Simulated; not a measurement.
# Ti₃Al: energy over the lattice constants a and c, part 2 of 4

Aim: map the energy of Ti₃Al (P6_3/mmc, No. 194; 8 atoms in the cell) over two coordinates, and find its wells, ridges and stiffness.

DFT PBEsol, scalar-relativistic, plane waves, PAW. The steps go on from the part before.

### Step 3. Relaxing cell and atoms

The COD entry's cell or inner coordinates are ideal or old and differ from later refinements, so a difference from it is no clean test against experiment.

Contents of input.yaml:

```yaml
crystal:
  lattice:
    - [5.7639998149, 0.0, 0.0]
    - [-2.8819999075, 4.9917702671, 0.0]
    - [0.0, 0.0, 4.664]
  atoms:
    - { symbol: Ti, position: [0.8333, 0.1667, 0.25] }
    - { symbol: Ti, position: [0.6666, 0.8333, 0.75] }
    - { symbol: Ti, position: [0.8333, 0.6666, 0.25] }
    - { symbol: Ti, position: [0.1667, 0.8333, 0.75] }
    - { symbol: Ti, position: [0.3334, 0.1667, 0.25] }
    - { symbol: Ti, position: [0.1667, 0.3334, 0.75] }
    - { symbol: Al, position: [0.3333333333, 0.6666666667, 0.25] }
    - { symbol: Al, position: [0.6666666667, 0.3333333333, 0.75] }
basis:
  ecutwfc: 520.0
kpoints:
  mp_grid: { grid: [9, 9, 8] }
hamiltonian:
  xc: pbesol
  pseudopotentials: { kind: paw, paw: { folder: soft_1 } }
scf:
  occupations: { method: gaussian, width: 0.1 }
output:
  forces: true
  stress: true
  eigenvalues: true
relax:
  adjacent_minimum: "off"
  f_tol: 0.005
  max_steps: 80
  cell: { stress_tol: 0.05 }
```

Launch:

```bash
$ dft run input.yaml --threads 4 --pin off --max-ram 8192MiB --backend cpu --events-out ev --progress --plain --runs-dir out
```

Output:

```text
Warning: <dir> the record states the generating functional pbe (its physics header spells it `PBE`), which answers neither for hamiltonian.xc's functional nor for the pbesol family's — results may be inconsistent (PPs are generated against a specific XC)
Warning: <dir> the record states the generating functional pbe (its physics header spells it `PBE`), which answers neither for hamiltonian.xc's functional nor for the pbesol family's — results may be inconsistent (PPs are generated against a specific XC)
Warning: RAYON_NUM_THREADS=4 ignored (pool sized by the plan → 4); use --threads N
Engine: dft, aarch64-unknown-linux-gnu
Pseudopotentials: kind: paw
Pseudopotential: Ti, paw, valence charge 12, recommended cutoff 420 eV (normal), <dir>
Pseudopotential: Al, paw, valence charge 3, recommended cutoff 420 eV (normal), <dir>
Functional definition: PBEsol
  exchange = pbesol_x
  correlation = pbesol_c
Crystal: 8 atoms, lattice volume = 134.195 Å³
Basis set: ecut = 520 eV, 3641 PW (Γ), exchange–correlation on 90×90×72 points (8 copies of the dense FFT grid, shifted against one another)
Bands: 47, of which v1, the nominal top of the filled ones, is band 39 counted from 1 (38 counted from 0)
Symmetry: 24 space group operations
Space group: P63/mmc (ITA 194), of the structure as read, at distance tolerance 5.1e-5 Å
k-points: 60 of 648
Non-local potential: Ti, projectors of the file, l = 0: 3, l = 1: 2, l = 2: 3, l = 3: 1
Non-local potential: Al, projectors of the file, l = 0: 2, l = 1: 2, l = 2: 1
PAW form: soft (Blöchl's): semilocal exchange-correlation on the pseudo side does not see the compensation charge
PAW frozen core: Ti, regenerated for the run's functional, and the local potential with it (the file was generated under x = pbe(κ = 0.804, μ = 0.2195149727645171), c = pbe(β = 0.06672455060314922))
PAW frozen core: Al, regenerated for the run's functional, and the local potential with it (the file was generated under x = pbe(κ = 0.804, μ = 0.2195149727645171), c = pbe(β = 0.06672455060314922))
PAW one-centre angular grid: Ti, 590 points (default); XC on 64 Gauss nodes
PAW one-centre angular grid: Al, 110 points (default); XC on 64 Gauss nodes
Initial density: superposition of atomic densities (chi_scale 0.1, normalization cell, long waves kept (reshape's long-wave potential 0.00 eV rms))
Initial wavefunctions: pseudopotential atomic-orbital guess
Functional: x = pbesol(κ = 0.804, μ = 0.12345679012345678), c = pbesol(β = 0.046)
SCF iter   1: F=—  HF=-15896.102678 eV  |F-HF|=—  |Δ(HF+E_count)|=         —  Δρ=5.44e-2  dr2=4.08e0  ethr=3.10e-3  ⟨swp⟩=6.9  Hψ=10343  notcnv=0
preconditioner: auto → Kerker (q_TF=auto, 2.492 Å⁻¹)  [metal: Δε(μ)=0.005 eV  Ē_g=3.194 eV  σ=0.100 eV  W_gap=0.03  n_scr=26 (ndim 8)  ℏωp=17.6 eV  f_vac=0.000  D(μ)=5.36/eV (n_scr^D=44)]
SCF iter   2: F=—  HF=-15895.016673 eV  |F-HF|=—  |Δ(HF+E_count)|=    1.09e0  Δρ=2.36e-2  dr2=8.53e-1  ethr=3.10e-3  ⟨swp⟩=3.0  Hψ=4920  notcnv=0  defer=118
SCF iter   3: F=—  HF=-15894.736170 eV  |F-HF|=—  |Δ(HF+E_count)|=   2.81e-1  Δρ=6.64e-3  dr2=9.52e-2  ethr=1.09e-3  ⟨swp⟩=2.1  Hψ=3766  notcnv=0  defer=118
SCF iter   4: F=—  HF=-15894.705318 eV  |F-HF|=—  |Δ(HF+E_count)|=   3.09e-2  Δρ=1.10e-3  dr2=3.30e-3  ethr=1.22e-4  ⟨swp⟩=2.1  Hψ=3977  notcnv=0  defer=118
SCF iter   5: F=—  HF=-15894.704121 eV  |F-HF|=—  |Δ(HF+E_count)|=   1.20e-3  Δρ=2.19e-4  dr2=3.52e-5  ethr=4.23e-6  ⟨swp⟩=2.0  Hψ=3736  notcnv=0  defer=115
SCF iter   6: F=—  HF=-15894.704043 eV  |F-HF|=—  |Δ(HF+E_count)|=   7.73e-5  Δρ=6.54e-5  dr2=3.69e-6  ethr=4.51e-8  ⟨swp⟩=2.3  Hψ=4439  notcnv=0  defer=115
SCF iter   7: F=—  HF=-15894.704042 eV  |F-HF|=—  |Δ(HF+E_count)|=   1.15e-6  Δρ=1.43e-5  dr2=1.88e-7  ethr=4.73e-9  ⟨swp⟩=2.2  Hψ=4682  notcnv=0  defer=115
SCF iter   8: F=-15894.704042 eV  HF=-15894.704042 eV  |F-HF|=6.63e-9  |Δ(HF+E_count)|=   3.41e-8  Δρ=3.21e-6  dr2=8.74e-9  ethr=1.28e-10  ⟨swp⟩=10.8  Hψ=10468  notcnv=0
SCF 1 converged in 8 iterations: F = -15894.704042 eV  dr2 = 8.74e-9
relax step   1: F+E_penalty+E_count = -15894.70404219 eV  Δ(F+E_penalty+E_count) = +0.000e0 eV  max|allowed force component| = 3.075e-1 eV/Å  Δτ_max = 0.0000 Å  P = -4.315 GPa  Ω = 134.195 Å³  (8 SCF iters, dr2 threshold 1.00e-7 eV, accepted)
Crystal: 8 atoms, lattice volume = 123.808 Å³
Basis set: ecut = 520 eV, 3377 PW (Γ), exchange–correlation on 90×90×72 points (8 copies of the dense FFT grid, shifted against one another)
Initial density: handed on by an earlier stage of this run
Initial wavefunctions: those handed on with the density
iter 1 solved again at ethr=2.54e-4 eV; its pass at ethr=3.10e-3 eV (dr2=1.98e-1 eV) is discarded
SCF iter   1: F=—  HF=-15894.758033 eV  |F-HF|=—  |Δ(HF+E_count)|=         —  Δρ=8.50e-3  dr2=2.02e-1  ethr=2.54e-4  ⟨swp⟩=1.0  Hψ=13532  notcnv=0
preconditioner: auto → Kerker (q_TF=auto, 2.526 Å⁻¹)  [metal: Δε(μ)=0.019 eV  Ē_g=3.160 eV  σ=0.100 eV  W_gap=0.11  n_scr=26 (ndim 8)  ℏωp=18.3 eV  f_vac=0.000  D(μ)=4.47/eV (n_scr^D=26)]
SCF iter   2: F=—  HF=-15894.724896 eV  |F-HF|=—  |Δ(HF+E_count)|=   3.31e-2  Δρ=4.76e-3  dr2=7.97e-2  ethr=2.54e-4  ⟨swp⟩=1.2  Hψ=2854  notcnv=0
SCF iter   3: F=—  HF=-15894.706133 eV  |F-HF|=—  |Δ(HF+E_count)|=   1.88e-2  Δρ=6.50e-4  dr2=1.32e-3  ethr=1.02e-4  ⟨swp⟩=2.0  Hψ=4127  notcnv=0
SCF iter   4: F=—  HF=-15894.705808 eV  |F-HF|=—  |Δ(HF+E_count)|=   3.25e-4  Δρ=2.26e-4  dr2=7.95e-5  ethr=1.69e-6  ⟨swp⟩=2.0  Hψ=3665  notcnv=0
SCF iter   5: F=—  HF=-15894.705772 eV  |F-HF|=—  |Δ(HF+E_count)|=   3.66e-5  Δρ=5.56e-5  dr2=5.23e-6  ethr=1.02e-7  ⟨swp⟩=2.0  Hψ=3614  notcnv=0
SCF iter   6: F=-15894.705770 eV  HF=-15894.705770 eV  |F-HF|=1.59e-7  |Δ(HF+E_count)|=   1.41e-6  Δρ=1.41e-5  dr2=2.25e-7  ethr=1.03e-9  ⟨swp⟩=7.0  Hψ=11398  notcnv=0
SCF 2 converged in 6 iterations: F = -15894.705770 eV  dr2 = 2.25e-7
relax step   2: F+E_penalty+E_count = -15894.70576998 eV  Δ(F+E_penalty+E_count) = -1.728e-3 eV  max|allowed force component| = 2.445e-1 eV/Å  Δτ_max = 0.0478 Å  P = +5.505 GPa  Ω = 123.808 Å³  energy of the carried Pulay correction = +1.452e-3 eV  (6 SCF iters, dr2 threshold 8.00e-7 eV, accepted)
Crystal: 8 atoms, lattice volume = 129.248 Å³
Basis set: ecut = 520 eV, 3485 PW (Γ), exchange–correlation on 90×90×72 points (8 copies of the dense FFT grid, shifted against one another)
iter 1 solved again at ethr=2.82e-5 eV; its pass at ethr=3.10e-3 eV (dr2=2.20e-2 eV) is discarded
SCF iter   1: F=—  HF=-15894.809032 eV  |F-HF|=—  |Δ(HF+E_count)|=         —  Δρ=2.88e-3  dr2=2.23e-2  ethr=2.82e-5  ⟨swp⟩=1.1  Hψ=13837  notcnv=0
preconditioner: auto → Kerker (q_TF=auto, 2.508 Å⁻¹)  [metal: Δε(μ)=0.026 eV  Ē_g=3.010 eV  σ=0.100 eV  W_gap=0.15  n_scr=26 (ndim 8)  ℏωp=17.9 eV  f_vac=0.000  D(μ)=4.97/eV (n_scr^D=44)]
SCF iter   2: F=—  HF=-15894.805465 eV  |F-HF|=—  |Δ(HF+E_count)|=   3.57e-3  Δρ=1.56e-3  dr2=7.73e-3  ethr=2.82e-5  ⟨swp⟩=1.9  Hψ=3015  notcnv=0
SCF iter   3: F=—  HF=-15894.803929 eV  |F-HF|=—  |Δ(HF+E_count)|=   1.54e-3  Δρ=2.74e-4  dr2=2.62e-4  ethr=9.91e-6  ⟨swp⟩=2.0  Hψ=3620  notcnv=0
SCF iter   4: F=—  HF=-15894.803812 eV  |F-HF|=—  |Δ(HF+E_count)|=   1.17e-4  Δρ=7.96e-5  dr2=1.18e-5  ethr=3.36e-7  ⟨swp⟩=2.0  Hψ=3719  notcnv=0
iter 5 did not close the SCF: its close was put off for the readings that it lacked (scf_convergence_deferred on its scf_iter line)
SCF iter   5: F=-15894.803810 eV  HF=-15894.803811 eV  |F-HF|=4.29e-7  |Δ(HF+E_count)|=   1.77e-6  Δρ=2.19e-5  dr2=7.00e-7  ethr=1.51e-8  ⟨swp⟩=2.0  Hψ=3735  notcnv=0
SCF iter   6: F=-15894.803810 eV  HF=-15894.803810 eV  |F-HF|=2.18e-8  |Δ(HF+E_count)|=   1.99e-7  Δρ=5.23e-6  dr2=3.49e-8  ethr=8.97e-10  ⟨swp⟩=3.5  Hψ=10415  notcnv=0
SCF 3 converged in 6 iterations: F = -15894.803810 eV  dr2 = 3.49e-8
relax step   3: F+E_penalty+E_count = -15894.80381038 eV  Δ(F+E_penalty+E_count) = -9.804e-2 eV  max|allowed force component| = 6.009e-2 eV/Å  Δτ_max = 0.0132 Å  P = -0.177 GPa  Ω = 129.248 Å³  energy of the carried Pulay correction = +6.773e-4 eV  (6 SCF iters, dr2 threshold 8.00e-7 eV, accepted)
Crystal: 8 atoms, lattice volume = 128.970 Å³
Basis set: ecut = 520 eV, 3473 PW (Γ), exchange–correlation on 90×90×72 points (8 copies of the dense FFT grid, shifted against one another)
iter 1 solved again at ethr=6.18e-6 eV; its pass at ethr=3.10e-3 eV (dr2=4.82e-3 eV) is discarded
SCF iter   1: F=—  HF=-15894.806000 eV  |F-HF|=—  |Δ(HF+E_count)|=         —  Δρ=1.17e-3  dr2=4.79e-3  ethr=6.18e-6  ⟨swp⟩=1.8  Hψ=10721  notcnv=0
preconditioner: auto → Kerker (q_TF=auto, 2.509 Å⁻¹)  [metal: Δε(μ)=0.023 eV  Ē_g=3.025 eV  σ=0.100 eV  W_gap=0.13  n_scr=26 (ndim 8)  ℏωp=17.9 eV  f_vac=0.000  D(μ)=5.05/eV (n_scr^D=44)]
SCF iter   2: F=—  HF=-15894.805276 eV  |F-HF|=—  |Δ(HF+E_count)|=   7.24e-4  Δρ=6.97e-4  dr2=2.18e-3  ethr=6.14e-6  ⟨swp⟩=1.1  Hψ=2826  notcnv=0
SCF iter   3: F=—  HF=-15894.804734 eV  |F-HF|=—  |Δ(HF+E_count)|=   5.42e-4  Δρ=9.74e-5  dr2=7.54e-6  ethr=2.79e-6  ⟨swp⟩=2.0  Hψ=3727  notcnv=0
SCF iter   4: F=—  HF=-15894.804697 eV  |F-HF|=—  |Δ(HF+E_count)|=   3.69e-5  Δρ=3.39e-5  dr2=1.68e-6  ethr=9.67e-9  ⟨swp⟩=2.8  Hψ=4807  notcnv=0
iter 5 did not close the SCF: its close was put off for the readings that it lacked (scf_convergence_deferred on its scf_iter line)
SCF iter   5: F=-15894.804697 eV  HF=-15894.804697 eV  |F-HF|=4.18e-8  |Δ(HF+E_count)|=   4.42e-7  Δρ=5.93e-6  dr2=7.26e-8  ethr=2.15e-9  ⟨swp⟩=2.0  Hψ=3544  notcnv=0
SCF iter   6: F=-15894.804697 eV  HF=-15894.804697 eV  |F-HF|=1.13e-9  |Δ(HF+E_count)|=   1.59e-8  Δρ=1.18e-6  dr2=1.63e-9  ethr=9.31e-11  ⟨swp⟩=2.5  Hψ=8673  notcnv=0
SCF 4 converged in 6 iterations: F = -15894.804697 eV  dr2 = 1.63e-9
relax step   4: F+E_penalty+E_count = -15894.80469696 eV  Δ(F+E_penalty+E_count) = -8.866e-4 eV  max|allowed force component| = 2.963e-2 eV/Å  Δτ_max = 0.0074 Å  P = +0.085 GPa  Ω = 128.970 Å³  energy of the carried Pulay correction = +7.162e-4 eV  (6 SCF iters, dr2 threshold 2.26e-7 eV, accepted)
Crystal: 8 atoms, lattice volume = 129.055 Å³
iter 1 solved again at ethr=6.82e-7 eV; its pass at ethr=3.10e-3 eV (dr2=5.32e-4 eV) is discarded
SCF iter   1: F=—  HF=-15894.805110 eV  |F-HF|=—  |Δ(HF+E_count)|=         —  Δρ=3.84e-4  dr2=5.28e-4  ethr=6.82e-7  ⟨swp⟩=1.7  Hψ=10581  notcnv=0
preconditioner: auto → Kerker (q_TF=auto, 2.509 Å⁻¹)  [metal: Δε(μ)=0.022 eV  Ē_g=3.027 eV  σ=0.100 eV  W_gap=0.13  n_scr=26 (ndim 8)  ℏωp=17.9 eV  f_vac=0.000  D(μ)=5.00/eV (n_scr^D=44)]
SCF iter   2: F=—  HF=-15894.805032 eV  |F-HF|=—  |Δ(HF+E_count)|=   7.83e-5  Δρ=2.32e-4  dr2=2.41e-4  ethr=6.76e-7  ⟨swp⟩=1.1  Hψ=2826  notcnv=0
SCF iter   3: F=—  HF=-15894.804971 eV  |F-HF|=—  |Δ(HF+E_count)|=   6.12e-5  Δρ=3.33e-5  dr2=9.00e-7  ethr=3.09e-7  ⟨swp⟩=2.0  Hψ=3725  notcnv=0
SCF iter   4: F=—  HF=-15894.804928 eV  |F-HF|=—  |Δ(HF+E_count)|=   4.32e-5  Δρ=1.10e-5  dr2=1.87e-7  ethr=1.15e-9  ⟨swp⟩=2.8  Hψ=4697  notcnv=0
iter 5 did not close the SCF: its close was put off for the readings that it lacked (scf_convergence_deferred on its scf_iter line)
SCF iter   5: F=-15894.804927 eV  HF=-15894.804927 eV  |F-HF|=4.85e-9  |Δ(HF+E_count)|=   5.00e-8  Δρ=1.98e-6  dr2=8.31e-9  ethr=2.40e-10  ⟨swp⟩=2.0  Hψ=3578  notcnv=0
SCF iter   6: F=-15894.804927 eV  HF=-15894.804927 eV  |F-HF|=1.26e-10  |Δ(HF+E_count)|=   1.90e-9  Δρ=3.99e-7  dr2=1.90e-10  ethr=1.07e-11  ⟨swp⟩=1.5  Hψ=6961  notcnv=0
SCF 5 converged in 6 iterations: F = -15894.804927 eV  dr2 = 1.90e-10
relax step   5: F+E_penalty+E_count = -15894.80492748 eV  Δ(F+E_penalty+E_count) = -2.305e-4 eV  max|allowed force component| = 1.037e-4 eV/Å  Δτ_max = 0.0025 Å  P = -0.000 GPa  Ω = 129.055 Å³  energy of the carried Pulay correction = +7.043e-4 eV  (6 SCF iters, dr2 threshold 5.49e-8 eV, accepted)
Initial wavefunctions: pseudopotential atomic-orbital guess (no wavefunctions were taken with the density)
iter 1 solved again at ethr=9.95e-7 eV; its pass at ethr=3.10e-3 eV (dr2=7.76e-4 eV) is discarded
SCF iter   1: F=—  HF=-15894.804327 eV  |F-HF|=—  |Δ(HF+E_count)|=         —  Δρ=2.36e-5  dr2=5.65e-8  ethr=9.95e-7  ⟨swp⟩=3.5  Hψ=17125  notcnv=0
eigensolver tolerance schedule: the retry pair's looser diagonalisation over-reported the residual by 13749.84 of it (diagonalisation noise at an unbounded share of the residual, at the tolerance the schedule requests for it); recorded, not acted on — ethr = c·dr2/N_el stays at c = 1.0e-1
preconditioner: auto → Kerker (q_TF=auto, 2.509 Å⁻¹)  [metal: Δε(μ)=0.024 eV  Ē_g=3.026 eV  σ=0.100 eV  W_gap=0.13  n_scr=26 (ndim 8)  ℏωp=17.9 eV  f_vac=0.000  D(μ)=5.01/eV (n_scr^D=44)]
SCF iter   2: F=—  HF=-15894.804285 eV  |F-HF|=—  |Δ(HF+E_count)|=   4.18e-5  Δρ=1.24e-5  dr2=1.91e-8  ethr=7.24e-11  ⟨swp⟩=2.6  Hψ=5236  notcnv=0
SCF iter   3: F=—  HF=-15894.804285 eV  |F-HF|=—  |Δ(HF+E_count)|=   5.45e-8  Δρ=1.05e-6  dr2=9.86e-10  ethr=2.45e-11  ⟨swp⟩=3.0  Hψ=5290  notcnv=0
SCF iter   4: F=—  HF=-15894.804285 eV  |F-HF|=—  |Δ(HF+E_count)|=  2.18e-11  Δρ=3.28e-7  dr2=1.37e-10  ethr=1.26e-12  ⟨swp⟩=2.9  Hψ=4926  notcnv=0
iter 5 did not close the SCF: its close was put off for the readings that it lacked (scf_convergence_deferred on its scf_iter line)
SCF iter   5: F=-15894.804285 eV  HF=-15894.804285 eV  |F-HF|=7.28e-12  |Δ(HF+E_count)|=  2.18e-11  Δρ=6.84e-8  dr2=8.13e-12  ethr=1.00e-12  ⟨swp⟩=1.0  Hψ=2820  notcnv=0
SCF iter   6: F=-15894.804285 eV  HF=-15894.804285 eV  |F-HF|=1.82e-12  |Δ(HF+E_count)|=  1.82e-12  Δρ=1.29e-8  dr2=1.70e-13  ethr=1.00e-12  ⟨swp⟩=3.0  Hψ=7245  notcnv=0
SCF 6 converged in 6 iterations: F = -15894.804285 eV  dr2 = 1.70e-13
relax step   6: F+E_penalty+E_count = -15894.80428539 eV  Δ(F+E_penalty+E_count) = +6.421e-4 eV  max|allowed force component| = 1.188e-4 eV/Å  Δτ_max = 0.0000 Å  P = -0.005 GPa  Ω = 129.055 Å³  stress off target by 5.27e-3 GPa  SCF on the basis re-selected at this cell (its energy is not comparable with the rows above)  (6 SCF iters)
basis re-selected at this cell: Δ(F+E_penalty+E_count) = +6.421e-4 eV, ΔP = -0.004 GPa vs the last step (what re-selecting the basis moved, of the pressure what is left beyond the Pulay correction that the steps carried, after the strain that the cell walked since its last selection, with what the two solves' SCF thresholds leave and, on support functions, any second-order correction that the steps lacked; it is no measure of the basis error at this ecutwfc). This SCF's stress stands 5.27e-3 GPa from its target on what of the cell is left free (relax.cell.stress_tol is 5.00e-2 GPa) and its largest allowed force component is 1.19e-4 eV/Å (relax.f_tol is 5.00e-3 eV/Å): within both
SCF converged after 6 iterations
Free energy (F): -15894.804285 eV
Harris-Foulkes:  -15894.804285 eV  (|F-HF|=1.82e-12)
Internal energy: -15894.779247 eV  (E = F + TS)
E sigma→0 (E₀):  -15894.791766 eV
Entropy (-TS):   -0.025038 eV (-3.130 meV/atom)
Fermi energy:    12.422687 eV
--- Per-component energies (eV) ---
  E_band       = -939.098657
  E_kinetic    = 1738.132974
  E_local      = -5873.092228  (includes V_loc(G=0)·N_el)
  E_nonlocal   = 394.508593
  E_hartree    = 2391.987769
  E_xc         = -768.856585
  E_vxc        = -931.912464  (∫ρ·V_xc dr)
  E_paw        = -7018.865945  (= ΣΔE_a)
  E_vpaw       = -1050.710914  (= ΣTr[D̂ρ^β])
  E_aug_tail   = -0.000173  (compensation charges beyond the density's cutoff)
  E_ewald      = -6759.468237
  E_core_change = 0.874585  (= ΣΔE_core)
  E_smearing   = -0.025038  (= −TS)
  E_closure    = -0.000000  (closes the sum)
  Σ components = -15894.804285   (vs F -15894.804285, Δ=0.00e0)
--- Forces (eV/Å), atoms counted from 1 ---
  atom   1  Ti    -0.00010288     0.00005940     0.00000000
  atom   2  Ti    -0.00010288    -0.00005940     0.00000000
  atom   3  Ti     0.00000000    -0.00011880     0.00000000
  atom   4  Ti     0.00010288    -0.00005940     0.00000000
  atom   5  Ti     0.00010288     0.00005940     0.00000000
  atom   6  Ti    -0.00000000     0.00011880     0.00000000
  atom   7  Al    -0.00000000     0.00000000     0.00000000
  atom   8  Al     0.00000000    -0.00000000     0.00000000
  max |Σ_I F_I| component: 1.48e-17 eV/Å
--- Stress (GPa, compression-positive) ---
       -0.005266      -0.000000       0.000000
       -0.000000      -0.005266       0.000000
        0.000000       0.000000      -0.003131
  P = ⅓ Tr σ = -0.0046 GPa (-0.046 kbar)
--- Band table (eV; the first three rows and the last of 60) ---
  k-point 0: bands = ["-43.8373", "-43.7285", "-43.7261", "-43.7261", "-43.6739", "-43.6739", "-20.4877", "-20.4835", "-20.3459", "-20.3153", "-20.3153", "-20.2621", "-20.2621", "-20.2577", "-20.2577", "-20.0915", "-20.0036", "-20.0036", "-19.9350", "-19.8999", "-19.8324", "-19.8324", "-19.8316", "-19.8316", "4.7107", "7.4798", "9.9568", "10.1844", "10.2659", "10.2659", "10.4372", "10.4372", "10.5484", "11.1598", "11.1598", "11.4713", "11.4713", "11.9295", "12.1781", "12.4889", "13.1950", "13.1950", "13.2129", "13.4158", "13.4158", "14.5079", "14.5079"]
  k-point 1: bands = ["-43.8332", "-43.7326", "-43.7241", "-43.7241", "-43.6759", "-43.6759", "-20.4858", "-20.4784", "-20.3583", "-20.3583", "-20.3361", "-20.2776", "-20.2776", "-20.2062", "-20.2062", "-20.0843", "-19.9954", "-19.9954", "-19.9531", "-19.9073", "-19.8325", "-19.8325", "-19.8323", "-19.8323", "4.8289", "7.4107", "10.0069", "10.0795", "10.3337", "10.3337", "10.3607", "10.4327", "10.4327", "11.2262", "11.2262", "11.4572", "11.4572", "11.9153", "12.1848", "12.7256", "13.2693", "13.2693", "13.3017", "13.3377", "13.3377", "14.5092", "14.5092"]
  k-point 2: bands = ["-43.8214", "-43.7445", "-43.7185", "-43.7185", "-43.6816", "-43.6816", "-20.4807", "-20.4692", "-20.3994", "-20.3994", "-20.3229", "-20.3229", "-20.3029", "-20.1285", "-20.1285", "-20.0638", "-20.0040", "-19.9828", "-19.9828", "-19.9283", "-19.8341", "-19.8341", "-19.8334", "-19.8334", "5.1703", "7.2113", "9.6339", "9.7211", "10.4339", "10.4339", "10.4824", "10.4824", "10.6550", "11.4092", "11.4092", "11.4695", "11.4695", "11.9491", "12.2057", "13.0991", "13.1487", "13.1487", "13.3837", "13.3837", "13.5624", "14.1739", "14.4414"]
  k-point 59: bands = ["-43.7503", "-43.7503", "-43.7332", "-43.7332", "-43.7001", "-43.7001", "-20.3869", "-20.3869", "-20.3350", "-20.3350", "-20.2824", "-20.2824", "-20.1528", "-20.1528", "-20.1463", "-20.1463", "-20.0419", "-20.0419", "-19.9823", "-19.9823", "-19.9402", "-19.9402", "-19.8736", "-19.8736", "7.2065", "7.2065", "8.6818", "8.6818", "9.5315", "9.5315", "10.9033", "10.9033", "11.3531", "11.3531", "11.9974", "11.9974", "12.1203", "12.1203", "12.3353", "12.3353", "13.0324", "13.0324", "13.3412", "13.3412", "13.4247", "13.4247", "13.9957"]
--- Relaxed structure (5 steps of the walk, 5 accepted, 1 SCFs on fresh bases) ---
  F+E_penalty+E_count = -15894.80428539 eV   max|allowed force component| = 1.188e-4 eV/Å   (the final SCF, on the basis selected at the relaxed cell)
  cell:  # Å, volume = 129.0550 Å³
    - [5.687173672367847, 2.8483072525084095e-11, 0.0]
    - [-2.84358683620859, 4.925236875990352, 0.0]
    - [0.0, 0.0, 4.607349946772831]
  atoms:
    - { symbol: Ti, position: [0.8303330958601355, 0.16966690413986463, 0.25] }
    - { symbol: Ti, position: [0.6606661917202707, 0.8303330958601355, 0.7499999999999999] }
    - { symbol: Ti, position: [0.8303330958601356, 0.6606661917202706, 0.25] }
    - { symbol: Ti, position: [0.16966690413986477, 0.8303330958601355, 0.7499999999999999] }
    - { symbol: Ti, position: [0.33933380827972925, 0.1696669041398646, 0.25] }
    - { symbol: Ti, position: [0.16966690413986465, 0.33933380827972925, 0.7499999999999999] }
    - { symbol: Al, position: [0.3333333333333333, 0.6666666666666666, 0.25] }
    - { symbol: Al, position: [0.6666666666666667, 0.33333333333333337, 0.7499999999999999] }
```

It took 54 s on 4 threads of Arm Neoverse V1, shared host; peak memory 0.81 GiB.

Step by step:

```
step  E - E(step 1) (eV/cell)  largest force component (eV/Å)  pressure (GPa)  volume (Å³)
   1                   0.0000                          0.3075           -4.32       134.20
   2                  -0.0017                          0.2445            5.51       123.81
   3                  -0.0998                          0.0601           -0.18       129.25
   4                  -0.1007                          0.0296            0.08       128.97
   5                  -0.1009                          0.0001            0.00       129.06
   6                  -0.1002                          0.0001            0.00       129.06
```

Step 1 is the start. Step 6 repeats the geometry before it on a plane-wave basis chosen anew for that cell, so its energy need not be comparable with the rows above.

|  | before | after | change |
| --- | --- | --- | --- |
| a (Å) | 5.764 | 5.687 | -1.3 % |
| b (Å) | 5.764 | 5.687 | -1.3 % |
| c (Å) | 4.664 | 4.607 | -1.2 % |
| volume (Å³/atom) | 16.77 | 16.13 | -3.8 % |
| shortest distance (Å) | 2.865 | 2.792 | -2.5 % |
| space group (0.01 Å) | P6_3/mmc | P6_3/mmc | same |

Forces and stress were held to the start's 24 operations: a distortion of lower symmetry was not tested.

(Continued in part 3 of 4.)
